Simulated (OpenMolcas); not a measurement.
# Pd²⁺ among point charges: CASSCF and CASPT2 levels and susceptibility, part 2 of 2

Aim: the splitting of the states of Pd²⁺ in the field of 4 point charges, its lowest levels with spin-orbit coupling and its magnetic susceptibility.

OpenMolcas 26.06; ANO-RCC-VTZP, DKH2, active space 8 electrons in 5 orbitals (4d), orbitals: per spin and parity. Surroundings: 4 point charges of -2.5 e arranged as a tetrahedron (Td), 2.2 Å from the ion.

## 6. CASPT2: IPEA 0.25, imaginary shift 0.1 (closed shells correlated: 4s 4p)

Input file a.inp:

```
>>> COPY JOB001 $Project.JobIph
&CASPT2
Multistate=10 1 2 3 4 5 6 7 8 9 10
NoMult
Frozen=14
IPEA=0.25
Imaginary=0.1
MaxIter=60
WThr=0.0 0.3 0.05
PrWF=0.5
NoMix
>>> COPY JOB002 $Project.JobIph
&CASPT2
Multistate=15 1 2 3 4 5 6 7 8 9 10 11 12 13 14 15
NoMult
Frozen=14
IPEA=0.25
Imaginary=0.1
MaxIter=60
WThr=0.0 0.3 0.05
PrWF=0.5
NoMix
```

Output:

```text
Orbital specifications:
      -----------------------

      Symmetry species                           1
                                                 a
      Frozen orbitals                           14
      Inactive orbitals                          4
      Active orbitals                            5
      Secondary orbitals                        45
      Deleted orbitals                           0
      Number of basis functions                 68
Type of calculation                        SS-CASPT2
      Fock operator                              state-specific
      IPEA shift                                 0.25
      Real shift                                 0.00
      Imaginary shift                            0.10
      The input orbitals will be transformed to quasi-canonical
Reference energy:       -5045.8828954255
      E2 (Non-variational):      -0.5149828882
      Shift correction:          -0.0001907998
      E2 (Variational):          -0.5151736881
      Total energy:           -5046.3980691136
      Residual norm:              0.0000000823
      Reference weight:           0.92146
      Contributions to the CASPT2 correlation energy
      Active & Virtual Only:         -0.2205548624
      One Inactive Excited:          -0.2123180844
      Two Inactive Excited:          -0.0821099414
Reference energy:       -5045.8828954255
      E2 (Non-variational):      -0.5152920041
      Shift correction:          -0.0001919818
      E2 (Variational):          -0.5154839859
      Total energy:           -5046.3983794115
      Residual norm:              0.0000000782
      Reference weight:           0.92131
      Contributions to the CASPT2 correlation energy
      Active & Virtual Only:         -0.2207708240
      One Inactive Excited:          -0.2123912112
      Two Inactive Excited:          -0.0821299689
::    CASPT2 Root  1     Total energy:  -5046.39806911
::    CASPT2 Root  2     Total energy:  -5046.39837941
::    CASPT2 Root  3     Total energy:  -5046.39816709
::    CASPT2 Root  4     Total energy:  -5046.39143611
::    CASPT2 Root  5     Total energy:  -5046.39171684
::    CASPT2 Root  6     Total energy:  -5046.39092138
::    CASPT2 Root  7     Total energy:  -5046.38056212
::    CASPT2 Root  8     Total energy:  -5046.34667484
::    CASPT2 Root  9     Total energy:  -5046.34706480
::    CASPT2 Root 10     Total energy:  -5046.34695077
Orbital specifications:
      -----------------------

      Symmetry species                           1
                                                 a
      Frozen orbitals                           14
      Inactive orbitals                          4
      Active orbitals                            5
      Secondary orbitals                        45
      Deleted orbitals                           0
      Number of basis functions                 68
Type of calculation                        SS-CASPT2
      Fock operator                              state-specific
      IPEA shift                                 0.25
      Real shift                                 0.00
      Imaginary shift                            0.10
      The input orbitals will be transformed to quasi-canonical
Reference energy:       -5045.8239386525
      E2 (Non-variational):      -0.5315176825
      Shift correction:          -0.0002210448
      E2 (Variational):          -0.5317387273
      Total energy:           -5046.3556773799
      Residual norm:              0.0000000342
      Reference weight:           0.91643
      Contributions to the CASPT2 correlation energy
      Active & Virtual Only:         -0.2318140660
      One Inactive Excited:          -0.2120013601
      Two Inactive Excited:          -0.0877022564
Reference energy:       -5045.8239386525
      E2 (Non-variational):      -0.5314672909
      Shift correction:          -0.0002207573
      E2 (Variational):          -0.5316880482
      Total energy:           -5046.3556267007
      Residual norm:              0.0000000337
      Reference weight:           0.91645
      Contributions to the CASPT2 correlation energy
      Active & Virtual Only:         -0.2317223689
      One Inactive Excited:          -0.2120539563
      Two Inactive Excited:          -0.0876909658
::    CASPT2 Root  1     Total energy:  -5046.35567738
::    CASPT2 Root  2     Total energy:  -5046.35562670
::    CASPT2 Root  3     Total energy:  -5046.35564316
::    CASPT2 Root  4     Total energy:  -5046.35194937
::    CASPT2 Root  5     Total energy:  -5046.35196064
::    CASPT2 Root  6     Total energy:  -5046.32867721
::    CASPT2 Root  7     Total energy:  -5046.32869143
::    CASPT2 Root  8     Total energy:  -5046.32864938
::    CASPT2 Root  9     Total energy:  -5046.32017855
::    CASPT2 Root 10     Total energy:  -5046.32006812
::    CASPT2 Root 11     Total energy:  -5046.32018423
::    CASPT2 Root 12     Total energy:  -5046.32149076
::    CASPT2 Root 13     Total energy:  -5046.32159755
::    CASPT2 Root 14     Total energy:  -5046.32323846
::    CASPT2 Root 15     Total energy:  -5046.21874050
```

This run: 7.8 s of run time, 1 thread, shared host.

SS-CASPT2: lowest energy less the reference's lowest, -0.5153 hartree; reference weights 0.912 to 0.922.

States without spin-orbit coupling:

```
state  degeneracy  E (cm-1)  free-ion L (%)
  3T1           3         0         F (100)
  3T2           3      1503         F (100)
  3A2           1      3872         F (100)
  1T2           3      9340          D (98)
   1E           2     10151          D (91)
  3T1           3     11261         P (100)
  1T2           3     15261          G (98)
  1A1           1     16453         G (100)
   1E           2     16825          G (91)
  1T1           3     17133         G (100)
  1A1           1     39388         S (100)
```

With spin-orbit coupling:

```json
{"E (cm-1)": "0", "Degeneracy": "1", "Label": "A1", "2S+1": "3"}
{"E (cm-1)": "410", "Degeneracy": "3", "Label": "T1", "2S+1": "3"}
{"E (cm-1)": "820", "Degeneracy": "2", "Label": "E", "2S+1": "3"}
{"E (cm-1)": "1750", "Degeneracy": "3", "Label": "T2", "2S+1": "3"}
{"E (cm-1)": "4030", "Degeneracy": "3", "Label": "T2", "2S+1": "3"}
{"E (cm-1)": "4180", "Degeneracy": "3", "Label": "T1", "2S+1": "3"}
{"E (cm-1)": "4590", "Degeneracy": "1", "Label": "A2", "2S+1": "3"}
{"E (cm-1)": "5310", "Degeneracy": "2", "Label": "E", "2S+1": "3"}
{"E (cm-1)": "6810", "Degeneracy": "3", "Label": "T2", "2S+1": "3"}
{"E (cm-1)": "10850", "Degeneracy": "2", "Label": "E", "2S+1": "3"}
{"E (cm-1)": "10990", "Degeneracy": "3", "Label": "T2", "2S+1": "3"}
{"E (cm-1)": "14350", "Degeneracy": "3", "Label": "T1", "2S+1": "3"}
{"E (cm-1)": "14590", "Degeneracy": "1", "Label": "A1", "2S+1": "3"}
{"E (cm-1)": "14670", "Degeneracy": "3", "Label": "T2", "2S+1": "3"}
{"E (cm-1)": "15080", "Degeneracy": "2", "Label": "E", "2S+1": "1"}
{"E (cm-1)": "17790", "Degeneracy": "3", "Label": "T2", "2S+1": "1"}
{"E (cm-1)": "18920", "Degeneracy": "1", "Label": "A1", "2S+1": "1"}
{"E (cm-1)": "19400", "Degeneracy": "2", "Label": "E", "2S+1": "1"}
{"E (cm-1)": "19590", "Degeneracy": "3", "Label": "T1", "2S+1": "1"}
{"E (cm-1)": "42220", "Degeneracy": "1", "Label": "A1", "2S+1": "1"}
```

Powder χT (cm³ K/mol): 0.03 at 2 K, 0.07 at 5 K, 0.13 at 10 K, 0.27 at 20 K, 0.67 at 50 K, 1.33 at 100 K, 1.91 at 150 K, 2.36 at 200 K, 2.68 at 250 K, 2.89 at 300 K.

A ligand-field fit to the states below 45000 cm-1 gives 10Dq = -2598 cm-1, B = 696 cm-1 and C = 3216 cm-1 (C/B = 4.62), with a deviation of 407 cm-1.

## 7. The methods side by side

A. CASSCF
B. SS-CASPT2, IPEA 0.25, imaginary shift 0.1 (closed shells correlated: 4s 4p)

```
method  ground state  first state of that spin (cm-1)  first gap with spin-orbit (cm-1)  χT at 300 K
     A           3T1                         3T2 1731                             447.7         2.78
     B           3T1                         3T2 1503                             410.9         2.89
```

## 8. Results

This closing draws on all 2 parts.

```
                                            quantity                                                                        value
                                              method  SS-CASPT2, IPEA 0.25, imaginary shift 0.1 (closed shells correlated: 4s 4p)
                              spin-free ground state                                              3T1, 3-fold in its orbital part
first state of the same spin within the active space                                                             3T2 at 1500 cm⁻¹
                                        lowest level                                                                    1-fold A1
                                          next level                                                                   410.9 cm⁻¹
                                         χT at 300 K                                                               2.89 cm³ K/mol
                           effective moment at 300 K                                                                      4.81 μB
```

Cost by method:

```
                                              method  time of its own steps  time with the reference
                                           A. CASSCF                  7.7 s                    7.7 s
B. SS-CASPT2, IPEA 0.25, imaginary shift 0.1, +4s 4p                  7.8 s                     15 s
```

Times are of one thread on a shared host.

The spin-free ground state (3T1) comes to 100 % from free-ion F terms and keeps the highest spin of the shell. χT at 300 K is 2.89, against 1.00 cm³ K/mol for the spin alone, so orbital moment adds to it. A ligand-field fit to the states below 45000 cm-1 gives 10Dq = -2598 cm-1, B = 696 cm-1 and C = 3216 cm-1 (C/B = 4.62), with a deviation of 407 cm-1. CASPT2 does not keep the components of a term degenerate, and the means are used. The field of point charges can differ much from that of real complexes. Point charges carry no covalency, so the field is a model and not that of real ligands.

Timing: of two timed runs behind this, the shorter needed 7.7 s of wall time and the longer 7.8 s, on one thread (processor not recorded). Launch command: `OMP_NUM_THREADS=1 MOLCAS_MEM=1689 MOLCAS_PROJECT=a pymolcas a.inp > a.log`.
